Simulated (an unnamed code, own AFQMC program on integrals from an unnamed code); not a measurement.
# GeHO+ (triplet): quantum Monte Carlo beside coupled cluster, cc-pVTZ

Aim: compute GeHO+ (triplet) with auxiliary-field quantum Monte Carlo on the same integrals as coupled cluster, and set the energies side by side.

Program: unnamed code, Gaussian basis, and an in-house AFQMC program on its integrals; all values are calculated. Level of theory: cc-pVTZ, frozen cores. These are calculated values, not measurements.

To be run: PBE (unrestricted); r2SCAN (unrestricted); PBE0 (unrestricted); B3LYP (unrestricted); CCSD(T) on UHF; wB97M-V (unrestricted); B2PLYP (unrestricted); CCSDT(Q) on UHF; CCSD(T) on UHF; CCSD(T) on UHF; Phaseless AFQMC, CISD trial on UHF.

## Step 1: What is computed

The geometry is a PBE0/def2-TZVP stationary point (not a proven minimum) of the parent state, kept for this charge and spin. No spin-orbit coupling is included. The filled d shell of Ge may be among the frozen orbitals whatever the setting's name suggests; the logs give the count.

3 atoms, charge 1, spin multiplicity 3.

Atoms are counted from 1 here; the program's logs count them from 0.

Bond lengths: Ge1–O2 1.651 Å, Ge1–H3 1.599 Å. Angles: O2–Ge1–H3 112.9°.

Coordinates:

```xyz
3
charge 1, multiplicity 3
Ge    0.0000   -0.0405    0.2854
O     0.0000    0.0973   -1.3603
H     0.0000    1.3757    1.0274
```

## Step 2: PBE (unrestricted)

The input, in.yaml:

```yaml
crystal:
  periodic: [false, false, false]
  atoms:
    - {symbol: Ge, position_ang: [0.000000, -0.040516, 0.285357]}
    - {symbol: O, position_ang: [0.000000, 0.097280, -1.360296]}
    - {symbol: H, position_ang: [0.000000, 1.375714, 1.027442]}
basis:
  gaussian: {orbitals: cc-pVTZ}
total_charge: 1
magnetization: {spin_polarized: true, initial_magnetization: 2}
hamiltonian: {xc: {name: PBE}}
output: {orbitals: {seedname: orbitals}}
```

Command:

```
> dft run in.yaml --threads 1 --pin off --events-out ev --progress --plain --max-ram 5632MiB --backend cpu
```

Standard output:

```text
Functional definition: PBE
  name "PBE"
  cite "Perdew, Burke & Ernzerhof, Phys. Rev. Lett. 77, 3865 (1996) doi:10.1103/PhysRevLett.77.3865"
  parent pbe
  parameter kappa = 0.804
  parameter beta = 0.06672455060314922
  exchange = pbe_x(kappa = kappa, mu = beta*pi^2/3)
  correlation = pbe_c(beta = beta)
584 factors; their error is unknown
mean field evaluation 1: about -58522.2183 eV, gradient 9.7e1 eV
mean field evaluation 2: about -58238.2520 eV, gradient 1.7e2 eV
mean field evaluation 4: about -58550.0952 eV, gradient 4.4e1 eV
mean field evaluation 8: about -58560.1041 eV, gradient 4.2e-1 eV
mean field evaluation 16: about -58560.0944 eV, gradient 1.1e-3 eV
mean field evaluation 32: about -58560.0944 eV, gradient 3.7e-6 eV
mean field -58560.09438255 eV, -2152.0437751010 hartree, gradient 1.5e-5 eV, S^2 2.005897; 7 other end points of the search recorded, 0 dependent functions left out
reference -58560.09441460 eV, -2152.0437762789 hartree; 21, 19 occupied and 66, 68 virtual orbitals, 584 factors
Total energy: -58560.09441460 eV, -2152.0437762789 hartree
```

Run time: 4.1 s. Hardware: 1 thread of AMD EPYC 7R13 (Zen 3), shared host; peak memory 1.6 GiB.

From the report: ⟨S²⟩ of the determinant 2.006 (pure triplet: 2.00).

## Step 3: r2SCAN (unrestricted)

in.yaml: that of step 2 with these lines changed.

```diff
@@ -10,3 +10,2 @@
 magnetization: {spin_polarized: true, initial_magnetization: 2}
-hamiltonian: {xc: {name: PBE}}
-output: {orbitals: {seedname: orbitals}}
+hamiltonian: {xc: {name: r2SCAN}}
```

The command is unchanged.

Standard output (excerpt; [...] marks lines left out):

```text
Functional definition: r2SCAN
  name "r2SCAN"
  cite "Furness, Kaplan, Ning, Perdew & Sun, J. Phys. Chem. Lett. 11, 8208 (2020) doi:10.1021/acs.jpclett.0c02405"
  cite "Furness, Kaplan, Ning, Perdew & Sun, J. Phys. Chem. Lett. 11, 9248 (2020) doi:10.1021/acs.jpclett.0c03077"
  parent r2scan
[...]
584 factors; their error is unknown
[...]
mean field -58569.60407119 eV, -2152.3932497127 hartree, gradient 1.3e-5 eV, S^2 2.012979; 3 other end points of the search recorded, 0 dependent functions left out
reference -58569.60408279 eV, -2152.3932501389 hartree; 21, 19 occupied and 66, 68 virtual orbitals, 584 factors
Total energy: -58569.60408279 eV, -2152.3932501389 hartree
```

Run time: 7.5 s. Hardware: 1 thread of AMD EPYC 7R13 (Zen 3), shared host; peak memory 1.6 GiB.

From the report: ⟨S²⟩ of the determinant 2.013 (pure triplet: 2.00).

## Step 4: PBE0 (unrestricted)

in.yaml: that of step 3 with these lines changed.

```diff
@@ -10,2 +10,3 @@
 magnetization: {spin_polarized: true, initial_magnetization: 2}
-hamiltonian: {xc: {name: r2SCAN}}
+hamiltonian: {xc: {name: PBE0}}
+output: {orbitals: {seedname: orbitals}}
```

The command is unchanged.

Standard output:

```text
Functional definition: PBE0
  name "PBE0"
  cite "Adamo & Barone, J. Chem. Phys. 110, 6158 (1999) doi:10.1063/1.478522"
  cite "Perdew, Burke & Ernzerhof, Phys. Rev. Lett. 77, 3865 (1996) doi:10.1103/PhysRevLett.77.3865"
  parent pbe
  parameter a = 0.25
  parameter kappa = 0.804
  parameter beta = 0.06672455060314922
  exchange = (1 - a)*pbe_x(kappa = kappa, mu = beta*pi^2/3) + a*exact_x
  correlation = pbe_c(beta = beta)
641 factors; their error is unknown
mean field evaluation 1: about -58530.5743 eV, gradient 8.5e1 eV
mean field evaluation 2: about -58311.2073 eV, gradient 1.6e2 eV
mean field evaluation 4: about -58558.2411 eV, gradient 2.3e1 eV
mean field evaluation 8: about -58561.2560 eV, gradient 6.6e-1 eV
mean field evaluation 16: about -58561.4891 eV, gradient 2.3e-3 eV
mean field evaluation 32: about -58561.2980 eV, gradient 2.1e0 eV
mean field -58561.48913587 eV, -2152.0950313402 hartree, gradient 6.1e-6 eV, S^2 2.009707; 3 other end points of the search recorded, 0 dependent functions left out
reference -58561.48915997 eV, -2152.0950322257 hartree; 21, 19 occupied and 66, 68 virtual orbitals, 641 factors
Total energy: -58561.48915997 eV, -2152.0950322257 hartree
```

Wall time 4 s (1 thread of AMD EPYC 7R13 (Zen 3), shared host); peak memory 1.6 GiB.

From the report: ⟨S²⟩ of the determinant 2.010 (pure triplet: 2.00).

## Step 5: B3LYP (unrestricted)

in.yaml: that of step 4 with these lines changed.

```diff
@@ -10,3 +10,2 @@
 magnetization: {spin_polarized: true, initial_magnetization: 2}
-hamiltonian: {xc: {name: PBE0}}
-output: {orbitals: {seedname: orbitals}}
+hamiltonian: {xc: {name: B3LYP}}
```

The command is unchanged.

Standard output (excerpt; [...] marks lines left out):

```text
Functional definition: B3LYP
  name "B3LYP"
  cite "Stephens, Devlin, Chabalowski & Frisch, J. Phys. Chem. 98, 11623 (1994) doi:10.1021/j100096a001"
  cite "Becke, Phys. Rev. A 38, 3098 (1988) doi:10.1103/PhysRevA.38.3098"
  cite "Lee, Yang & Parr, Phys. Rev. B 37, 785 (1988) doi:10.1103/PhysRevB.37.785"
  cite "Vosko, Wilk & Nusair, Can. J. Phys. 58, 1200 (1980) doi:10.1139/p80-159"
[...]
641 factors; their error is unknown
[...]
mean field -58572.06922954 eV, -2152.4838426111 hartree, gradient 5.6e-6 eV, S^2 2.009494; 3 other end points of the search recorded, 0 dependent functions left out
reference -58572.06941345 eV, -2152.4838493696 hartree; 21, 19 occupied and 66, 68 virtual orbitals, 641 factors
Total energy: -58572.06941345 eV, -2152.4838493696 hartree
```

It took 4 s on 1 thread of AMD EPYC 7R13 (Zen 3), shared host; peak memory 1.6 GiB.

From the report: ⟨S²⟩ of the determinant 2.009 (pure triplet: 2.00).

## Step 6: CCSD(T) on UHF

in.yaml: that of step 5 with these lines changed.

```diff
@@ -10,2 +10,2 @@
 magnetization: {spin_polarized: true, initial_magnetization: 2}
-hamiltonian: {xc: {name: B3LYP}}
+correlation: {method: ccsd_t, electrons: outside_noble_gas, hamiltonian_folder: ham}
```

Command:

```
> dft run in.yaml --threads 1 --pin off --events-out ev --progress --plain --max-ram 16896MiB --backend cuda --devices 0, --max-vram 18GiB
```

Standard output (excerpt; [...] marks lines left out):

```text
Functional definition: HF
  name "HF"
  cite "Fock, Z. Phys. 61, 126 (1930) doi:10.1007/BF01340294"
  parent pbe
[...]
541 factors; integrals over basis functions are off by at most 1.3e-3 eV
[...]
mean field -58517.98819345 eV, -2150.4964011924 hartree, gradient 3.2e-6 eV, S^2 2.027883; 10 other end points of the search recorded, 0 dependent functions left out
determinant -58517.98819345 eV, -2150.4964011924 hartree, with singles and doubles -58525.47582883 eV, -2150.7715667173 hartree
determinant -58517.68443261 eV, -2150.4852381874 hartree, with singles and doubles -58525.16405258 eV, -2150.7601091513 hartree
determinant -58514.80025057 eV, -2150.3792464521 hartree, with singles and doubles -58522.37528689 eV, -2150.6576239025 hartree
determinant -58514.58039588 eV, -2150.3711669414 hartree, with singles and doubles -58522.09935941 eV, -2150.6474837545 hartree
determinant -58517.98819345 eV, -2150.4964011924 hartree, with singles and doubles -58525.43879241 eV, -2150.7702056537 hartree
determinant -58517.68443261 eV, -2150.4852381874 hartree, with singles and doubles -58525.11953205 eV, -2150.7584730520 hartree
15 core orbitals not correlated: weight in the atoms' cores, before any rotation towards them, 0.979 or more for the frozen orbitals, at most 0.023 for the correlated occupied ones
reference -58517.98819345 eV, -2150.4964011924 hartree; 6, 4 occupied and 66, 68 virtual orbitals, 541 factors
second order -6.82263830 eV of doubles, -0.00000000 eV of singles
cycle   1  -7.45059837 eV  change    5.8e-7 eV  update   2.1e-6
perturbative correction -0.26542573 eV, -0.0097542155 hartree
Total energy: -58525.70421755 eV, -2150.7799598478 hartree
```

Run time: 30 s. Hardware: 1 × NVIDIA H100 80GB HBM3 with 1 thread of AMD EPYC 7R13 (Zen 3), shared host; peak host memory 1.6 GiB.

From the report: ⟨S²⟩ of the determinant 2.028 (pure triplet: 2.00); correlation -7.7160 eV; T1 0.027; largest double amplitude 0.04.

This run also writes the integrals to the folder ham.

## Step 7: wB97M-V (unrestricted)

in.yaml: that of step 6 with these lines changed.

```diff
@@ -10,2 +10,3 @@
 magnetization: {spin_polarized: true, initial_magnetization: 2}
-correlation: {method: ccsd_t, electrons: outside_noble_gas, hamiltonian_folder: ham}
+hamiltonian: {xc: {name: wB97M-V}}
+output: {orbitals: {seedname: orbitals}}
```

Command:

```
> dft run in.yaml --threads 1 --pin off --events-out ev --progress --plain --max-ram 5632MiB --backend cpu
```

Standard output (excerpt; [...] marks lines left out):

```text
Functional definition: wB97M-V
  name "wB97M-V"
  cite "Mardirossian & Head-Gordon, J. Chem. Phys. 144, 214110 (2016) doi:10.1063/1.4952647"
  cite "Becke, J. Chem. Phys. 107, 8554 (1997) doi:10.1063/1.475007"
  cite "Vydrov & Van Voorhis, J. Chem. Phys. 133, 244103 (2010) doi:10.1063/1.3521275"
  # Of w^i u^j: cxij and so on, Table III.
[...]
  gx(w, u) = 1 - cx + cx01*u + cx10*w
  gss(w, u) = css00 + css04*u^4 + css10*w + css20*w^2 + css43*w^4*u^3
  gos(w, u) = cos00 + cos10*w + (cos20 + cos21*u)*w^2 + (cos60 + cos61*u)*w^6
[...]
      + integral(e_c_pw_mod_opposite_spin*gos(b97_w_opposite, b97_u_opposite)) + vv10(b, c)
634 factors; their error is unknown
119 factors; integrals over basis functions are off by at most 2.4e-5 eV
[...]
mean field -58567.08688674 eV, -2152.3007448903 hartree, gradient 8.6e-6 eV, S^2 2.010225; 3 other end points of the search recorded, 0 dependent functions left out
reference -58567.08692157 eV, -2152.3007461703 hartree; 21, 19 occupied and 66, 68 virtual orbitals, 634 factors
Total energy: -58567.08692157 eV, -2152.3007461703 hartree
```

Wall time 15 s (1 thread of AMD EPYC 7R13 (Zen 3), shared host); peak memory 1.6 GiB.

From the report: ⟨S²⟩ of the determinant 2.010 (pure triplet: 2.00).

## Step 8: B2PLYP (unrestricted)

in.yaml: that of step 7 with these lines changed.

```diff
@@ -10,3 +10,3 @@
 magnetization: {spin_polarized: true, initial_magnetization: 2}
-hamiltonian: {xc: {name: wB97M-V}}
-output: {orbitals: {seedname: orbitals}}
+hamiltonian: {xc: {name: B2PLYP}}
+correlation: {electrons: outside_noble_gas}
```

The command is unchanged.

Standard output (excerpt; [...] marks lines left out):

```text
Functional definition: B2PLYP
  name "B2PLYP"
  cite "Grimme, J. Chem. Phys. 124, 034108 (2006) doi:10.1063/1.2148954"
  cite "Becke, Phys. Rev. A 38, 3098 (1988) doi:10.1103/PhysRevA.38.3098"
  cite "Lee, Yang & Parr, Phys. Rev. B 37, 785 (1988) doi:10.1103/PhysRevB.37.785"
[...]
541 factors; integrals over basis functions are off by at most 1.3e-3 eV
[...]
mean field -58556.06816555 eV, -2151.8958143553 hartree, gradient 7.4e-7 eV, S^2 2.016771; 6 other end points of the search recorded, 0 dependent functions left out
15 core orbitals not correlated: weight in the atoms' cores, before any rotation towards them, 0.974 or more for the frozen orbitals, at most 0.028 for the correlated occupied ones
reference -58556.06828151 eV, -2151.8958186168 hartree; 6, 4 occupied and 66, 68 virtual orbitals, 541 factors
second order -8.48566585 eV of doubles, -0.00000000 eV of singles
Total energy: -58558.35941129 eV, -2151.9800160833 hartree
```

It took 10 s on 1 thread of AMD EPYC 7R13 (Zen 3), shared host; peak memory 1.6 GiB.

From the report: ⟨S²⟩ of the determinant 2.017 (pure triplet: 2.00).

[end of part 1 of 2]
